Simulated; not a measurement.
**CO on a Ru(001) slab cut from the P6_3/mmc phase: a probe moved over the surface at fixed height**

Aim: map the energy of CO on a Ru(001) slab cut from the P6_3/mmc phase (16 atoms of substrate and one adsorbate in a 2 × 2 cell) over two coordinates, and find its wells, ridges and stiffness.

Program: an electronic-structure code. Level of theory: DFT PBE+D3(BJ), scalar-relativistic, plane waves, PAW. These are calculated values, not measurements.

2 further runs of the same task are left out: 2 set aside as unsound or not needed.

### 1 The structure to begin with

It takes space group P6_3/mmc (No. 194, hexagonal). The conventional cell has a = 2.698 Å, b = 2.698 Å, c = 4.266 Å, α = 90.00°, β = 90.00°, γ = 120.00°. Around Ru (site symmetry -6m2) lie 12 Ru at 2.64 to 2.70 Å.

Coordinates:

```
Ru
1.0
     2.69759    0.00000    0.00000
    -1.34880    2.33619    0.00000
     0.00000    0.00000    4.26582
Ru
2
Direct
  0.33333 0.66667 0.25000
  0.66667 0.33333 0.75000
```

It is the result of an earlier relaxation at this level (volume 13.44 Å³/atom; gap on the mesh: none (metal)).

### 2 The grid

Atoms count from 1 in the order of the input.

CO (O end down) is moved over the surface cell at a fixed height above a rigid substrate; the origin of the map has the adsorbate above Ru13; the height is held at 3.60 Å.

The axes are (1) position of O17 along the first surface vector, from above Ru13: 6 values from 0.000 to 0.833, periodic; (2) position of O17 along the second surface vector, from above Ru13: 6 values from 0.000 to 0.833, periodic.

Nothing else is relaxed. Points are written as (first, second).

The two vectors of the plane (Å): (2.698, 0.000, 0.000); (-1.349, 2.336, 0.000).

Below, 8 of the grid's runs; all are launched alike.

### 3 Grid point (0/6, 0/6) of the map's two axes

The cell repeats along c, and a dipole correction in the vacuum removes the field between the copies.

input.yaml

```yaml
crystal:
  lattice:
    - [5.3951895594, 0.0, 0.0]
    - [-2.6975947797, 4.6723712167, 0.0]
    - [0.0, 0.0, 25.0883144398]
  atoms:
    - { symbol: Ru, position: [0.3333333333, 0.1666666667, 0.1594367772] }
    - { symbol: Ru, position: [0.3333333333, 0.6666666667, 0.1594367772] }
    - { symbol: Ru, position: [0.8333333333, 0.1666666667, 0.1594367772] }
    - { symbol: Ru, position: [0.8333333333, 0.6666666667, 0.1594367772] }
    - { symbol: Ru, position: [0.1666666667, 0.3333333333, 0.2444528113] }
    - { symbol: Ru, position: [0.1666666667, 0.8333333333, 0.2444528113] }
    - { symbol: Ru, position: [0.6666666667, 0.3333333333, 0.2444528113] }
    - { symbol: Ru, position: [0.6666666667, 0.8333333333, 0.2444528113] }
    - { symbol: Ru, position: [0.3333333333, 0.1666666667, 0.3293143402] }
    - { symbol: Ru, position: [0.3333333333, 0.6666666667, 0.3293143402] }
    - { symbol: Ru, position: [0.8333333333, 0.1666666667, 0.3293143402] }
    - { symbol: Ru, position: [0.8333333333, 0.6666666667, 0.3293143402] }
    - { symbol: Ru, position: [0.1666666667, 0.3333333333, 0.412076884] }
    - { symbol: Ru, position: [0.1666666667, 0.8333333333, 0.412076884] }
    - { symbol: Ru, position: [0.6666666667, 0.3333333333, 0.412076884] }
    - { symbol: Ru, position: [0.6666666667, 0.8333333333, 0.412076884] }
    - { symbol: O, position: [0.1666666667, 0.3333333333, 0.5555699835] }
    - { symbol: C, position: [0.1666666667, 0.3333333333, 0.601408057] }
basis:
  ecutwfc: 420
kpoints:
  mp_grid: { grid: [6, 6, 1] }
hamiltonian:
  xc: pbe
  dispersion: d3bj
scf:
  occupations: { method: gaussian, width: 0.1 }
output:
  forces: true
  eigenvalues: true
efield:
  axis: 3
  dipole_correction: true
  ramp_width: 0.04
```

The run is started by

```console
dft run input.yaml --threads 4 --pin off --max-ram 12288MiB --backend cpu --events-out ev --progress --plain --runs-dir out
```

Log (excerpt; [...] marks lines left out):

```text
Warning: RAYON_NUM_THREADS=4 ignored (pool sized by the plan → 4); use --threads N
[...]
Pseudopotentials: kind: paw
Pseudopotential: Ru, paw, valence charge 16, recommended cutoff 420 eV (normal), Ru.paw
Pseudopotential: O, paw, valence charge 6, recommended cutoff 420 eV (normal), O.paw
Pseudopotential: C, paw, valence charge 4, recommended cutoff 420 eV (normal), C.paw
Functional definition: PBE
[...]
Crystal: 18 atoms, lattice volume = 632.434 Å³
Basis set: ecut = 420 eV, 12245 PW (Γ), exchange–correlation on 80×80×360 points (8 copies of the dense FFT grid, shifted against one another)
Bands: 160, of which v1, the nominal top of the filled ones, is band 133 counted from 1 (132 counted from 0)
Symmetry: 6 space group operations
Space group: P3m1 (ITA 156), of the structure as read, at distance tolerance 8.6e-5 Å
k-points: 7 of 36 (time reversal used)
[...]
SCF iter   1: F=—  HF=-94874.854693 eV  |F-HF|=—  |Δ(HF+E_count)|=         —  Δρ=1.01e-2  dr2=3.76e0  ethr=1.77e-3  p=-0.062 e·Å  D=-1.77e-2 V/Å  ΔV_dip=0.44 eV  dr2_dipole=4.87e-1  V_vac-E_F(+/−)=5.13/4.68 eV  ⟨swp⟩=7.6  Hψ=4675  notcnv=0
[...]
SCF iter  10: F=-94874.765887 eV  HF=-94874.765887 eV  |F-HF|=2.73e-8  |Δ(HF+E_count)|=   3.70e-7  Δρ=1.47e-6  dr2=2.78e-8  ethr=3.76e-11  p=-0.009 e·Å  D=-2.67e-3 V/Å  ΔV_dip=0.07 eV  dr2_dipole=6.06e-10  V_vac-E_F(+/−)=5.15/5.08 eV  ⟨swp⟩=12.4  Hψ=4986  notcnv=0
[...]
SCF converged after 10 iterations
Free energy (F): -94874.765887 eV
[...]
E sigma→0 (E₀):  -94874.718446 eV
Entropy (-TS):   -0.094882 eV (-5.271 meV/atom)
Fermi energy:    5.152514 eV
Dipole field:    D = -0.002653 V/Å  (p = -0.009274 e·Å, saw-weighted, corrected)
Work function:   Φ+ = 5.1515 eV   Φ− = 5.0849 eV
Levels:          The Fermi level and band energies are counted from a zero that moves with the ramp; work functions are not
[...]
--- Forces (eV/Å), atoms counted from 1 ---
  atom   1  Ru     0.00189079    -0.00109165     0.51656928
  atom   2  Ru     0.00000000     0.00218330     0.51656928
  atom   3  Ru    -0.00189079    -0.00109165     0.51656928
  atom   4  Ru     0.00000000     0.00000000     0.51506996
  atom   5  Ru    -0.00000000     0.00000000    -0.51746414
  atom   6  Ru    -0.00197484    -0.00114018    -0.52123737
  atom   7  Ru    -0.00000000     0.00228035    -0.52123737
  atom   8  Ru     0.00197484    -0.00114018    -0.52123737
[...]
--- Band table (eV; the first three rows and the last of 7) ---
[...]
```

Run time: 19 s. Hardware: 4 threads of Arm Neoverse V1, shared host; peak memory 2.1 GiB.

Read from this run: work function 5.15 eV (top face), 5.08 eV (bottom face); dipole along +c -0.009 e·Å per cell.

### 4 Grid point (2/6, 4/6) of the map's two axes

input.yaml, as its differences from that of step 3:

```diff
@@ -22,4 +22,4 @@
     - { symbol: Ru, position: [0.6666666667, 0.8333333333, 0.412076884] }
-    - { symbol: O, position: [0.1666666667, 0.3333333333, 0.5555699835] }
-    - { symbol: C, position: [0.1666666667, 0.3333333333, 0.601408057] }
+    - { symbol: O, position: [0.3333333333, 0.6666666667, 0.5555699835] }
+    - { symbol: C, position: [0.3333333333, 0.6666666667, 0.601408057] }
 basis:
```

The run is started by

```console
dft run input.yaml --threads 4 --pin off --max-ram 12288MiB --backend cpu --events-out ev --progress --plain --runs-dir out
```

Log (excerpt; [...] marks lines left out):

```text
Warning: RAYON_NUM_THREADS=4 ignored (pool sized by the plan → 4); use --threads N
[...]
Pseudopotentials: kind: paw
Pseudopotential: Ru, paw, valence charge 16, recommended cutoff 420 eV (normal), Ru.paw
Pseudopotential: O, paw, valence charge 6, recommended cutoff 420 eV (normal), O.paw
Pseudopotential: C, paw, valence charge 4, recommended cutoff 420 eV (normal), C.paw
Functional definition: PBE
[...]
Crystal: 18 atoms, lattice volume = 632.434 Å³
Basis set: ecut = 420 eV, 12245 PW (Γ), exchange–correlation on 80×80×360 points (8 copies of the dense FFT grid, shifted against one another)
Bands: 160, of which v1, the nominal top of the filled ones, is band 133 counted from 1 (132 counted from 0)
Symmetry: 6 space group operations
Space group: P3m1 (ITA 156), of the structure as read, at distance tolerance 8.6e-5 Å
k-points: 7 of 36 (time reversal used)
[...]
SCF converged after 10 iterations
Free energy (F): -94874.760820 eV
[...]
E sigma→0 (E₀):  -94874.713359 eV
Entropy (-TS):   -0.094921 eV (-5.273 meV/atom)
Fermi energy:    5.149121 eV
Dipole field:    D = -0.003048 V/Å  (p = -0.010653 e·Å, saw-weighted, corrected)
Work function:   Φ+ = 5.1615 eV   Φ− = 5.0851 eV
Levels:          The Fermi level and band energies are counted from a zero that moves with the ramp; work functions are not
[...]
--- Forces (eV/Å), atoms counted from 1 ---
  atom   1  Ru     0.00282993     0.00163386     0.51467223
  atom   2  Ru     0.00000000    -0.00000000     0.51991494
  atom   3  Ru    -0.00282993     0.00163386     0.51467223
  atom   4  Ru     0.00000000    -0.00326773     0.51467223
  atom   5  Ru    -0.00000000    -0.00167250    -0.52059796
  atom   6  Ru    -0.00144843     0.00083625    -0.52059796
  atom   7  Ru    -0.00000000     0.00000000    -0.51802929
  atom   8  Ru     0.00144843     0.00083625    -0.52059796
[...]
--- Band table (eV; the first three rows and the last of 7) ---
[...]
```

Run time: 20 s. Hardware: 4 threads of Arm Neoverse V1, shared host; peak memory 2.1 GiB.

From the log: work function 5.16 eV (top face), 5.09 eV (bottom face); dipole along +c -0.011 e·Å per cell.

### 5 Grid point (4/6, 2/6) of the map's two axes

input.yaml, as its differences from that of step 4:

```diff
@@ -22,4 +22,4 @@
     - { symbol: Ru, position: [0.6666666667, 0.8333333333, 0.412076884] }
-    - { symbol: O, position: [0.3333333333, 0.6666666667, 0.5555699835] }
-    - { symbol: C, position: [0.3333333333, 0.6666666667, 0.601408057] }
+    - { symbol: O, position: [0.5, 0.5, 0.5555699835] }
+    - { symbol: C, position: [0.5, 0.5, 0.601408057] }
 basis:
```

The run is started by

```console
dft run input.yaml --threads 4 --pin off --max-ram 12288MiB --backend cpu --events-out ev --progress --plain --runs-dir out
```

Log (excerpt; [...] marks lines left out):

```text
Warning: RAYON_NUM_THREADS=4 ignored (pool sized by the plan → 4); use --threads N
[...]
Pseudopotentials: kind: paw
Pseudopotential: Ru, paw, valence charge 16, recommended cutoff 420 eV (normal), Ru.paw
Pseudopotential: O, paw, valence charge 6, recommended cutoff 420 eV (normal), O.paw
Pseudopotential: C, paw, valence charge 4, recommended cutoff 420 eV (normal), C.paw
Functional definition: PBE
[...]
Crystal: 18 atoms, lattice volume = 632.434 Å³
Basis set: ecut = 420 eV, 12245 PW (Γ), exchange–correlation on 80×80×360 points (8 copies of the dense FFT grid, shifted against one another)
Bands: 160, of which v1, the nominal top of the filled ones, is band 133 counted from 1 (132 counted from 0)
Symmetry: 6 space group operations
Space group: P3m1 (ITA 156), of the structure as read, at distance tolerance 8.6e-5 Å
k-points: 7 of 36 (time reversal used)
[...]
SCF converged after 10 iterations
Free energy (F): -94874.760913 eV
[...]
E sigma→0 (E₀):  -94874.713438 eV
Entropy (-TS):   -0.094949 eV (-5.275 meV/atom)
Fermi energy:    5.149138 eV
Dipole field:    D = -0.003037 V/Å  (p = -0.010615 e·Å, saw-weighted, corrected)
Work function:   Φ+ = 5.1614 eV   Φ− = 5.0852 eV
Levels:          The Fermi level and band energies are counted from a zero that moves with the ramp; work functions are not
[...]
--- Forces (eV/Å), atoms counted from 1 ---
  atom   1  Ru     0.00000000     0.00170965     0.51642725
  atom   2  Ru     0.00148060    -0.00085483     0.51642725
  atom   3  Ru     0.00000000     0.00000000     0.51444705
  atom   4  Ru    -0.00148060    -0.00085483     0.51642725
  atom   5  Ru     0.00031727     0.00018317    -0.51919818
  atom   6  Ru    -0.00000000     0.00000000    -0.52188194
  atom   7  Ru    -0.00031727     0.00018317    -0.51919818
  atom   8  Ru    -0.00000000    -0.00036635    -0.51919818
[...]
--- Band table (eV; the first three rows and the last of 7) ---
[...]
```

Wall time 20 s (4 threads of Arm Neoverse V1, shared host); peak memory 2.1 GiB.

This gives work function 5.16 eV (top face), 5.09 eV (bottom face); dipole along +c -0.011 e·Å per cell.

(Part 1 of 2 ends here.)
